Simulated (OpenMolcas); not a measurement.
# Os⁵⁺ among point charges: CASSCF and CASPT2 levels and susceptibility

Aim: the splitting of the states of Os⁵⁺ in the field of 8 point charges, its lowest levels with spin-orbit coupling and its magnetic susceptibility.

The numbers are computed with OpenMolcas 26.06 (state-averaged CASSCF and CASPT2, spin-orbit coupling by RASSI with atomic mean-field integrals), except any that are marked as measured or tabulated.

**1. The system**

| Item | Value |
| --- | --- |
| Species | Os⁵⁺ (osmium, Z = 76, 71 electrons) |
| Basis | ANO-RCC-VDZP [7s6p4d2f1g], 68 functions |
| Scalar Hamiltonian | DKH2, point nucleus |
| Inactive shells | 1s 2s 2p 3s 3p 3d 4s 4p 4d 4f 5s 5p |
| Active space | 3 electrons in 5 orbitals (5d) |
| Some configurations of this space | 5d3 |
| Orbitals | optimised for each spin and parity, averaged over all roots |

The outer shells:

5d3
```
5d [↑ ][↑ ][↑ ][  ][  ]
```

The ion sits among 8 point charges of -0.96 e arranged as a cube (Oh), 1.93 Å from the ion.

The work runs as a chain of OpenMolcas steps in one folder; each step below is one input file. Labels, J, g values, rates, χT and fits are worked out afterwards by a script from the matrices that RASSI stores. The input lists half of the charges; inversion (Group=XYZ) makes the rest.

**2. Basis and integrals**

a.inp reads:

```
&GATEWAY
Coord
1

Os 0.0 0.0 0.0
Basis=ANO-RCC-VDZP
Group=XYZ
NoMove
AngMom=0.0 0.0 0.0
AMFI
XField
4 Angstrom 0
1.114286 1.114286 1.114286 -0.960000
1.114286 1.114286 -1.114286 -0.960000
1.114286 -1.114286 1.114286 -0.960000
1.114286 -1.114286 -1.114286 -0.960000
&SEWARD
```

Started as:

```
> OMP_NUM_THREADS=1 MOLCAS_MEM=1689 MOLCAS_PROJECT=a pymolcas a.inp > a.log
```

The log of the run:

```text
Basis set label: OS.ANO-RCC...7S6P4D2F1G.

      Electronic valence basis set:
      ------------------
      Associated Effective Charge  76.000000 au
      Associated Actual Charge     76.000000 au
      Nuclear Model: Point charge

      Shell  nPrim  nBasis  Cartesian Spherical Contaminant
         s      24       7        X
         p      21       6        X
         d      15       4                 X
         f      11       2                 X
         g       4       1                 X
                  Relativistic Douglas-Kroll-Hess integrals:
                    - DKH order of Hamiltonian: 2
                    - DKH order of Properties : 0
                  Atomic mean-field integrals
```

**3. CASSCF: quartets of even parity, 10 roots**

a.inp reads:

```
&RASSCF
FileOrb=start.orb
Symmetry=1
Spin=4
nActEl=3 0 0
Inactive=15 19
Ras2=5 0
CIRoot=10 10 1
SDav=10
CIMx=300
Iter=120 100
PrWF=0.3
OrbListing=Nothing
MaxOrb=0
>>> COPY $Project.JobIph JOB001
```

Started as:

```
> OMP_NUM_THREADS=1 MOLCAS_MEM=1689 MOLCAS_PROJECT=a pymolcas a.inp > a.log
```

start.orb holds the contracted functions of the basis, ordered by shell, or the orbitals of the step before.

The log of the run (excerpt; [...] marks lines left out):

```text
[...]
      Number of active orbitals                  5
[...]
      Spin quantum number                      1.5
[...]
      Active orbitals                            5   0
[...]
      Number of CSFs                            10
      Number of root(s) required                10
[...]
      Convergence after  8 iterations
[...]
      Natural orbitals and occupation numbers for root  1
      sym 1:   0.925318   0.074682   1.000000   0.074682   0.925318
      Natural orbitals and occupation numbers for root  2
      sym 1:   0.057681   0.942319   0.942319   0.057681   1.000000
      Natural orbitals and occupation numbers for root  3
      sym 1:   0.083770   0.083770   1.000000   0.916230   0.916230
::    RASSCF root number  1 Total energy: -17242.79955411
::    RASSCF root number  2 Total energy: -17242.79955411
::    RASSCF root number  3 Total energy: -17242.79955411
[...]
::    RASSCF root number  7 Total energy: -17242.75752508
::    RASSCF root number  8 Total energy: -17242.72221768
::    RASSCF root number  9 Total energy: -17242.72221768
::    RASSCF root number 10 Total energy: -17242.72221768
```

**4. CASSCF: doublets of even parity, 40 roots**

a.inp reads:

```
&RASSCF
FileOrb=start.orb
Symmetry=1
Spin=2
nActEl=3 0 0
Inactive=15 19
Ras2=5 0
CIRoot=40 40 1
SDav=40
CIMx=300
Iter=120 100
PrWF=0.3
OrbListing=Nothing
MaxOrb=0
>>> COPY $Project.JobIph JOB002
```

The log of the run (excerpt; [...] marks lines left out):

```text
[...]
      Number of active orbitals                  5
[...]
      Spin quantum number                      0.5
[...]
      Active orbitals                            5   0
[...]
      Number of CSFs                            40
      Number of root(s) required                40
[...]
      Convergence after  7 iterations
[...]
      Natural orbitals and occupation numbers for root  1
      sym 1:   0.051429   0.093294   0.977742   0.070055   1.807481
      Natural orbitals and occupation numbers for root  2
      sym 1:   0.091756   0.049891   1.807481   0.073130   0.977742
      Natural orbitals and occupation numbers for root  3
      sym 1:   0.286746   0.653342   0.625014   0.254733   1.180164
::    RASSCF root number  1 Total energy: -17242.74379505
::    RASSCF root number  2 Total energy: -17242.74379505
::    RASSCF root number  3 Total energy: -17242.72739243
[...]
::    RASSCF root number 27 Total energy: -17242.67769250
::    RASSCF root number 28 Total energy: -17242.67769250
::    RASSCF root number 29 Total energy: -17242.63752223
::    RASSCF root number 30 Total energy: -17242.63752223
```

**5. RASSI: spin-orbit coupling between the states**

a.inp reads:

```
&RASSI
NrOfJobIphs=2 10 40
1 2 3 4 5 6 7 8 9 10
1 2 3 4 5 6 7 8 9 10 11 12 13 14 15 16 17 18 19 20 21 22 23 24 25 26 27
28 29 30 31 32 33 34 35 36 37 38 39 40
IphNames
JOB001
JOB002
EJob
SpinOrbit
DIPRint=1.0
SOCoupling=1000.0
Subsets=2
Property=9
'ANGMOM' 1 'ANGMOM' 2 'ANGMOM' 3 'MLTPL  1' 1 'MLTPL  1' 2 'MLTPL  1' 3
'AMFI' 1 'AMFI' 2 'AMFI' 3
SOProperty=3
'ANGMOM' 1 'ANGMOM' 2 'ANGMOM' 3
```

The log of the run:

```text
SPIN-FREE ENERGIES:
  (Shifted by EMIN (a.u.) =     -17242.7995541121)

 SF State       Relative EMIN(au)   Rel lowest level(eV)    D:o, cm**(-1)      L_eff

     1             0.0000000000        0.0000000000              0.0000         3.0
     2             0.0000000000        0.0000000000              0.0000         3.0
     3             0.0000000000        0.0000000000              0.0000         3.0
     4             0.0192184269        0.5229600366           4217.9572         3.0
     5             0.0192184269        0.5229600366           4217.9572         3.0
     6             0.0192184269        0.5229600366           4217.9572         3.0
     7             0.0420290362        1.1436683388           9224.3072         3.0
    11             0.0557590594        1.5172813013          12237.6990         4.0
    12             0.0557590594        1.5172813013          12237.6990         4.0
    13             0.0721616856        1.9636194990          15837.6593         3.9
    14             0.0721616856        1.9636194990          15837.6593         3.9
    15             0.0721616856        1.9636194990          15837.6593         3.9
    16             0.0725871613        1.9751972813          15931.0405         4.3
    17             0.0725871613        1.9751972813          15931.0405         4.3
    18             0.0725871613        1.9751972813          15931.0405         4.3
    10             0.0773364316        2.1044315113          16973.3848         1.0
     8             0.0773364316        2.1044315113          16973.3848         1.0
     9             0.0773364316        2.1044315113          16973.3848         1.0
    19             0.0869447598        2.3658874417          19082.1691         4.0
    20             0.0911350122        2.4799100175          20001.8232         2.8
    21             0.0911350122        2.4799100175          20001.8232         2.8
    22             0.0911350122        2.4799100175          20001.8232         2.8
    23             0.1000625432        2.7228405105          21961.1898         4.5
    24             0.1000625432        2.7228405105          21961.1898         4.5
    25             0.1000625432        2.7228405105          21961.1898         4.5
    26             0.1028302196        2.7981528244          22568.6245         4.7
    27             0.1028302196        2.7981528244          22568.6245         4.7
    28             0.1028302196        2.7981528244          22568.6245         4.7
    29             0.1103054161        3.0015632824          24209.2405         4.4
    30             0.1103054161        3.0015632824          24209.2405         4.4
    31             0.1204247848        3.2769253323          26430.1852         3.0
    32             0.1204247848        3.2769253323          26430.1852         3.0
    33             0.1204247848        3.2769253323          26430.1852         3.0
    34             0.1208972064        3.2897805791          26533.8698         4.2
    35             0.1208972064        3.2897805791          26533.8698         4.2
    36             0.1208972064        3.2897805791          26533.8698         4.2
    37             0.1218616129        3.3160234170          26745.5326         3.0
    38             0.1218616129        3.3160234170          26745.5326         3.0
    39             0.1620318793        4.4091120523          35561.8870         3.0
    40             0.1620318793        4.4091120523          35561.8870         3.0
Eigenvalues of complex Hamiltonian:
   -----------------------------------
  (Shifted by EMIN (a.u.) =     -17242.7995541121)

 SO State       Relative EMIN(au)   Rel lowest level(eV)    D:o, cm**(-1)     J-value

     1            -0.0560994028        0.0000000001              0.0000         1.1
     2            -0.0560994028        0.0000000000              0.0000         1.5
     3            -0.0560994028        0.0000000001              0.0000         1.1
     4            -0.0560994028        0.0000000000              0.0000         1.5
     5            -0.0288920557        0.7403496298           5971.3225         2.0
     6            -0.0288920557        0.7403496298           5971.3225         2.0
     7            -0.0191591998        1.0051941296           8107.4374         2.3
     8            -0.0191591998        1.0051941296           8107.4374         2.3
     9            -0.0191591998        1.0051941297           8107.4374         1.8
    10            -0.0191591998        1.0051941297           8107.4374         1.8
    11             0.0026121989        1.5976240687          12885.7071         2.5
    12             0.0026121989        1.5976240687          12885.7071         2.5
    13             0.0026121988        1.5976240686          12885.7071         3.0
    14             0.0026121988        1.5976240686          12885.7071         3.0
    15             0.0042195380        1.6413619957          13238.4773         2.7
    16             0.0042195380        1.6413619957          13238.4773         2.7
    17             0.0050736723        1.6646041733          13425.9381         2.9
    18             0.0050736723        1.6646041733          13425.9381         2.9
    19             0.0154433569        1.9467776670          15701.8208         2.7
    20             0.0154433569        1.9467776670          15701.8208         2.9
    21             0.0154433569        1.9467776670          15701.8208         3.3
    22             0.0154433569        1.9467776670          15701.8208         3.2
    23             0.0159319855        1.9600739267          15809.0624         3.4
    24             0.0159319855        1.9600739267          15809.0624         3.4
    25             0.0287486980        2.3088344414          18622.0056         3.0
    26             0.0287486980        2.3088344413          18622.0056         3.2
    27             0.0287486980        2.3088344413          18622.0056         3.2
    28             0.0287486980        2.3088344414          18622.0056         3.0
    29             0.0323838552        2.4077521095          19419.8304         2.9
    30             0.0323838552        2.4077521094          19419.8304         2.5
    31             0.0323838552        2.4077521094          19419.8304         2.5
    32             0.0323838552        2.4077521095          19419.8304         2.9
    33             0.0379248835        2.5585311698          20635.9456         1.0
    34             0.0379248835        2.5585311698          20635.9456         1.0
    35             0.0583625261        3.1146677580          25121.4897         3.0
    36             0.0583625261        3.1146677580          25121.4897         2.9
    37             0.0583625261        3.1146677580          25121.4897         3.1
    38             0.0583625261        3.1146677580          25121.4897         3.1
    39             0.0606772554        3.1776547502          25629.5140         2.8
    40             0.0606772554        3.1776547502          25629.5140         2.8
    41             0.0636141859        3.2575727010          26274.0957         3.3
Weights of the five most important spin-orbit-free states for each spin-orbit state.

 SO State  Total energy (au)           Spin-free states, spin, and weights
 -------------------------------------------------------------------------------------------------------
    1        -0.056099       3 1.5  0.2738    2 1.5  0.2037    4 1.5  0.1210    6 1.5  0.0760    1 1.5  0.0733
    2        -0.056099       1 1.5  0.2946    2 1.5  0.1727    5 1.5  0.1124    6 1.5  0.0926    3 1.5  0.0835
    3        -0.056099       3 1.5  0.2820    2 1.5  0.1744    4 1.5  0.1104    6 1.5  0.0972    1 1.5  0.0944
    4        -0.056099       1 1.5  0.2721    2 1.5  0.1836    5 1.5  0.1245    3 1.5  0.0951    6 1.5  0.0697
    5        -0.028892       2 1.5  0.2689    1 1.5  0.2689    3 1.5  0.2689    5 1.5  0.0502    4 1.5  0.0502
    6        -0.028892       2 1.5  0.2689    1 1.5  0.2689    3 1.5  0.2689    5 1.5  0.0502    4 1.5  0.0502
    7        -0.019159       4 1.5  0.1928    3 1.5  0.1793    6 1.5  0.1693    2 1.5  0.1189    1 1.5  0.1084
    8        -0.019159       4 1.5  0.1927    3 1.5  0.1787    6 1.5  0.1696    2 1.5  0.1196    1 1.5  0.1083
    9        -0.019159       5 1.5  0.2157    1 1.5  0.1627    2 1.5  0.1521    6 1.5  0.1236    4 1.5  0.1002
   10        -0.019159       5 1.5  0.2158    1 1.5  0.1627    2 1.5  0.1514    6 1.5  0.1234    4 1.5  0.1002
   11         0.002612       3 1.5  0.3071    2 1.5  0.1748    7 1.5  0.1309    1 1.5  0.0796    4 1.5  0.0570
   12         0.002612       3 1.5  0.2989    2 1.5  0.1908    7 1.5  0.1309    1 1.5  0.0718    4 1.5  0.0572
```

Time for these steps: 13 s (1 thread of Intel Xeon Platinum 8375C at 2.90GHz (Ice Lake), shared host).

Spin-free states, with their symmetry labels:

```
state  degeneracy  E (cm-1)  free-ion L (%)
  4T1           3         0          F (99)
  4T2           3      4218         F (100)
  4A2           1      9224         F (100)
   2E           2     12238          G (58)
  2T2           3     15838          G (85)
  2T1           3     15931          G (70)
  4T1           3     16973          P (99)
  2A1           1     19082         G (100)
  2T1           3     20002          P (66)
  2T2           3     21961          H (69)
  2T1           3     22569          H (78)
   2E           2     24209          H (69)
  2T2           3     26430          D (72)
  2T1           3     26534          H (61)
   2E           2     26746          D (60)
  2T2           3     35562          F (97)
  2T1           3     36201          F (93)
  2A2           1     36968         F (100)
  2T2           3     55653          D (96)
   2E           2     55884         D (100)
```

With spin-orbit coupling:

| E (cm-1) | Degeneracy | Label | 2S+1 | g |
| --- | --- | --- | --- | --- |
| 0.0 | 4 | Γ8 | 4 |  |
| 5971 | 2 | Γ7 | 4 | 1.99 1.99 1.99 |
| 8107 | 4 | Γ8 | 4 |  |
| 12886 | 4 | Γ8 | 4 |  |
| 13238 | 2 | Γ7 | 4 | 3.71 3.71 3.71 |
| 13426 | 2 | Γ6 | 4 | 0.61 0.61 0.61 |
| 15702 | 4 | Γ8 | 4 |  |
| 15809 | 2 | Γ6 | 4 | 2.31 2.31 2.31 |
| 18622 | 4 | Γ8 | 2 |  |
| 19420 | 4 | Γ8 | 4 |  |
| 20636 | 2 | Γ6 | 4 | 2.15 2.15 2.15 |
| 25121 | 4 | Γ8 | 2 |  |
| 25630 | 2 | Γ7 | 2 | 2.74 2.74 2.74 |
| 26274 | 2 | Γ6 | 2 | 0.41 0.41 0.41 |
| 27276 | 4 | Γ8 | 2 |  |
| 28823 | 2 | Γ6 | 2 | 1.23 1.23 1.23 |
| 29473 | 2 | Γ7 | 4 | 2.55 2.55 2.55 |
| 29574 | 4 | Γ8 | 4 |  |
| 30092 | 4 | Γ8 | 2 |  |
| 34134 | 4 | Γ8 | 2 |  |
| 34707 | 2 | Γ6 | 2 | 1.24 1.24 1.24 |
| 35684 | 4 | Γ8 | 2 |  |
| 36406 | 2 | Γ6 | 2 | 3.60 3.60 3.60 |
| 37217 | 2 | Γ7 | 2 | 3.59 3.59 3.59 |

Principal g values are given for doublets only; a zero marks a field direction without first-order Zeeman splitting.

Powder χT (cm³ K/mol): 0.10 at 2 K, 0.10 at 5 K, 0.10 at 10 K, 0.10 at 20 K, 0.10 at 50 K, 0.10 at 100 K, 0.11 at 150 K, 0.11 at 200 K, 0.11 at 250 K, 0.12 at 300 K.

A ligand-field fit to the states below 45000 cm-1 gives 10Dq = -5105 cm-1, B = 896 cm-1 and C = 3712 cm-1 (C/B = 4.14), with a deviation of 56 cm-1.

(Part 1 of 2 ends here.)
